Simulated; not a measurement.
# LiPb (R-3m): convergence test of the plane-wave cutoff, by script

How high a cutoff does LiPb (R-3m) need? Aim: a convergence test of the plane-wave cutoff, for LiPb (R-3m), run from a script.

Computed with an electronic-structure code through its Python package. Level of theory: DFT PBEsol+D3(BJ) with three-body term, plane waves, PAW.

### Step 1. The system

The structure is trigonal, space group R-3m (No. 166). The conventional cell has a = 4.987 Å, b = 4.987 Å, c = 6.188 Å, α = 90.00°, β = 90.00°, γ = 120.00°. Around Li (site symmetry -3m) lie 8 Pb at 3.06 to 3.09 Å. Pb (site symmetry -3m) has 8 Li at 3.06 to 3.09 Å in its first shell of neighbours.

The script holds or builds the structure itself.

### Step 2. The script

Input file lipb_ecut.py:

```python
import dft as az
from ase import Atoms
from tabulate import tabulate


def main() -> None:
    atoms = Atoms(
        ["Li", "Pb"],
        scaled_positions=[
            [0.5, 0.5, 0.5],
            [0.0, 0.0, 0.0],
        ],
        cell=[
            [2.4935, 1.439623, 2.062667],
            [-2.4935, 1.439623, 2.062667],
            [0.0, -2.879246, 2.062667],
        ],
        pbc=True,
    )
    structure = az.Crystal.from_ase(atoms)

    model = structure.calculation()
    model = model.functional(az.Functional.PBESOL, dispersion="d3bjatm")
    model = model.kpoints(spacing=0.22)
    model = model.occupations("fermi_dirac", width=100 * az.meV)

    rows = []
    for value in [250, 325, 400, 475, 550, 625]:
        rep = model.basis(value).run(threads=1).report
        rows.append((value, rep["free_energy_ev"] / len(rep["lattice"]["sites"]), rep["n_iterations"], rep["n_pw"]))

    print(tabulate(rows, headers=["cutoff (eV)", "F/atom (eV)", "iterations", "plane waves"], floatfmt=".4f", tablefmt="github"))

    for row in rows[:-1]:
        shift = 1000 * (row[1] - rows[-1][1])
        print(f"{row[0]}: {shift:+.2f} meV/atom" + ("  (within 1 meV)" if abs(shift) < 1 else ""))


if __name__ == "__main__":
    main()
```

### Step 3. The input behind the calls

The engine receives this input (first run):

```yaml
crystal:
  lattice:
    - [2.4935, 1.439623, 2.062667]
    - [-2.4935, 1.439623, 2.062667]
    - [0.0, -2.879246, 2.062667]
  atoms:
    - { symbol: Li, position: [0.5, 0.5, 0.5] }
    - { symbol: Pb, position: [0.0, 0.0, 0.0] }
basis:
  ecutwfc: 250.0
kpoints:
  mp_grid:
    kspacing: 0.22
hamiltonian:
  xc: pbesol
  dispersion: d3bjatm
scf:
  occupations:
    method: fermi_dirac
    width: 0.1
```

### Step 4. Launch

The run is started by

```sh
python lipb_ecut.py
```

Log:

```text
DeckWarning: basis.ecutwfc = 250 eV is below the records' recommended 420 eV, and the density's cutoff is lower with it unless basis.ecutrho_ratio is high enough to keep the records' density cutoff: compare with a run at a higher cutoff
DeckWarning: basis.ecutwfc = 325 eV is below the records' recommended 420 eV, and the density's cutoff is lower with it unless basis.ecutrho_ratio is high enough to keep the records' density cutoff: compare with a run at a higher cutoff
DeckWarning: basis.ecutwfc = 400 eV is below the records' recommended 420 eV, and the density's cutoff is lower with it unless basis.ecutrho_ratio is high enough to keep the records' density cutoff: compare with a run at a higher cutoff
|   cutoff (eV) |   F/atom (eV) |   iterations |   plane waves |
|---------------|---------------|--------------|---------------|
|           250 |    -5979.2368 |            6 |           401 |
|           325 |    -5979.5677 |            7 |           607 |
|           400 |    -5979.5719 |            7 |           799 |
|           475 |    -5979.5723 |            7 |          1021 |
|           550 |    -5979.5724 |            7 |          1333 |
|           625 |    -5979.5725 |            7 |          1563 |
250: +335.69 meV/atom
325: +4.87 meV/atom
400: +0.59 meV/atom  (within 1 meV)
475: +0.18 meV/atom  (within 1 meV)
550: +0.09 meV/atom  (within 1 meV)
```

(Warnings from the package without file and line.)

It took 14 s on 1 thread of Arm Neoverse V2, shared host; peak memory 0.44 GiB.

### Step 5. Inputs of later runs

The engine's inputs for some of the other runs:

Run 3, against run 1:

```diff
@@ -10 +10 @@
-  ecutwfc: 250.0
+  ecutwfc: 400.0
```

Run 4, against run 1:

```diff
@@ -10 +10 @@
-  ecutwfc: 250.0
+  ecutwfc: 475.0
```

Run 5, against run 1:

```diff
@@ -10 +10 @@
-  ecutwfc: 250.0
+  ecutwfc: 550.0
```

### Step 6. The engine's runs

One row for each of the 6 runs:

| run | cutoff (eV) | energy from run 6 (meV/atom) | SCF cycles | CPU time (s) |
| --- | --- | --- | --- | --- |
| 1 | 250 | 335.69 | 6 | 1.1 |
| 2 | 325 | 4.87 | 7 | 1.5 |
| 3 | 400 | 0.59 | 7 | 1.8 |
| 4 | 475 | 0.18 | 7 | 2.5 |
| 5 | 550 | 0.09 | 7 | 3.1 |
| 6 | 625 | 0.00 | 7 | 3.4 |

Energies are free energies F = E - TS of the smeared occupations. 

### Step 7. Results

| quantity | value |
| --- | --- |
| runs compared | 6 |
| last run but one, from the last | +0.09 meV/atom |
| within 5 meV/atom of the last run from | 325 |

**Reading.** Runs 1, 2, 3: each has a cutoff under the recommended one; the sweep itself shows how far that matters. From 400 eV on it stays within 1 meV an atom of the value at 625 eV; the first row (250 eV) is off by 335.7 meV and the last but one by 0.09 meV. The energy falls steadily, as expected when plane waves are added. Spin-orbit coupling, which matters for elements this heavy, is left out. Shifts are counted from the last row, which is itself no proven limit.
